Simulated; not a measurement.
MgAl2Si2: relaxation of cell and atoms with PBEsol

Crystal: MgAl2Si2.

```
CELL_PARAMETERS angstrom
4.08338 0.00000 0.00000
-2.04169 3.53631 0.00000
0.00000 0.00000 6.67946
ATOMIC_POSITIONS crystal
Si 0.66667 0.33333 0.75633
Si 0.33333 0.66667 0.24366
Al 0.66667 0.33333 0.36530
Al 0.33333 0.66667 0.63470
Mg 0.00000 0.00000 0.00000
```

The cell comes from a database or a generator and needn't be the stable form of this composition.

```json
{"Program": "unnamed code", "Task": "relaxation of cell and atoms", "Functional": "PBEsol", "Potentials or basis": "JTH PAW", "Cutoff": "900 eV (not typed: the program's choice for these potentials)", "k mesh": "8 × 8 × 4", "Occupations": "fermi-dirac, width 0.05 eV", "Spin": "no spin polarisation"}
```

```yaml
Relaxed_volume: 18.79 Å³/atom
Relaxed_cell: a = 4.060 Å, b = 4.060 Å, c = 6.579 Å, α = 90.00°, β = 90.00°, γ = 120.00°
Space_group_after_relaxing_to_0.05_Å: P-3m1 (No. 164)
Energy_gained_by_relaxing: 2.9 meV/atom
Ionic_steps: 5
Pressure_after_relaxing: 0.0 GPa
Band_gap_on_the_k_mesh: none (metal or under the smearing width)
```

Forces on the atoms (eV/Å):
```
Si   0.000  0.000  0.002
Si   0.000  0.000 -0.002
Al   0.000  0.000  0.002
Al   0.000  0.000 -0.002
Mg   0.000  0.000  0.000
```

The path:
| step | energy change (eV) | largest force (eV/Å) | volume (Å³) |
| --- | --- | --- | --- |
| 1 | 0.0000 | 0.0468 | 96.45 |
| 2 | -0.0137 | 0.0502 | 93.54 |
| 3 | -0.0147 | 0.0081 | 93.90 |
| 4 | -0.0148 | 0.0022 | 93.93 |
| 5 | -0.0147 | 0.0022 | 93.93 |

Final structure:
```
CELL_PARAMETERS angstrom
4.06049 0.00000 0.00000
-2.03024 3.51648 0.00000
0.00000 0.00000 6.57868
ATOMIC_POSITIONS crystal
Si 0.66667 0.33333 0.76011
Si 0.33333 0.66667 0.23989
Al 0.66667 0.33333 0.36620
Al 0.33333 0.66667 0.63380
Mg 0.00000 0.00000 0.00000
```

Levels at points of the mesh, in eV from the Fermi level:
```
             k point  band 8  band 9  band 10  band 11  band 12  band 13  band 14  band 15  band 16  band 17
  (0.00, 0.00, 0.00)   -1.24   -1.24     0.22     0.28     0.28     1.24     2.28     2.28     2.94     3.40
 (0.00, 0.00, -0.50)   -2.93   -0.98    -0.98    -0.15    -0.15     1.17     2.19     2.56     2.56     2.60
 (0.00, -0.50, 0.00)   -4.84   -3.96    -2.90    -2.77    -0.83    -0.28     1.98     2.42     2.42     4.82
(0.00, -0.50, -0.50)   -5.97   -2.42    -1.80    -1.63    -1.50     0.46     0.46     0.82     1.46     4.52
```

Wall time 24 s on 2 threads of Arm Neoverse V2, with other jobs on the host, peak memory 0.61 GiB.

Caveat: the plane-wave basis is chosen anew once the cell has moved, so the energies of steps on either side of that aren't comparable.
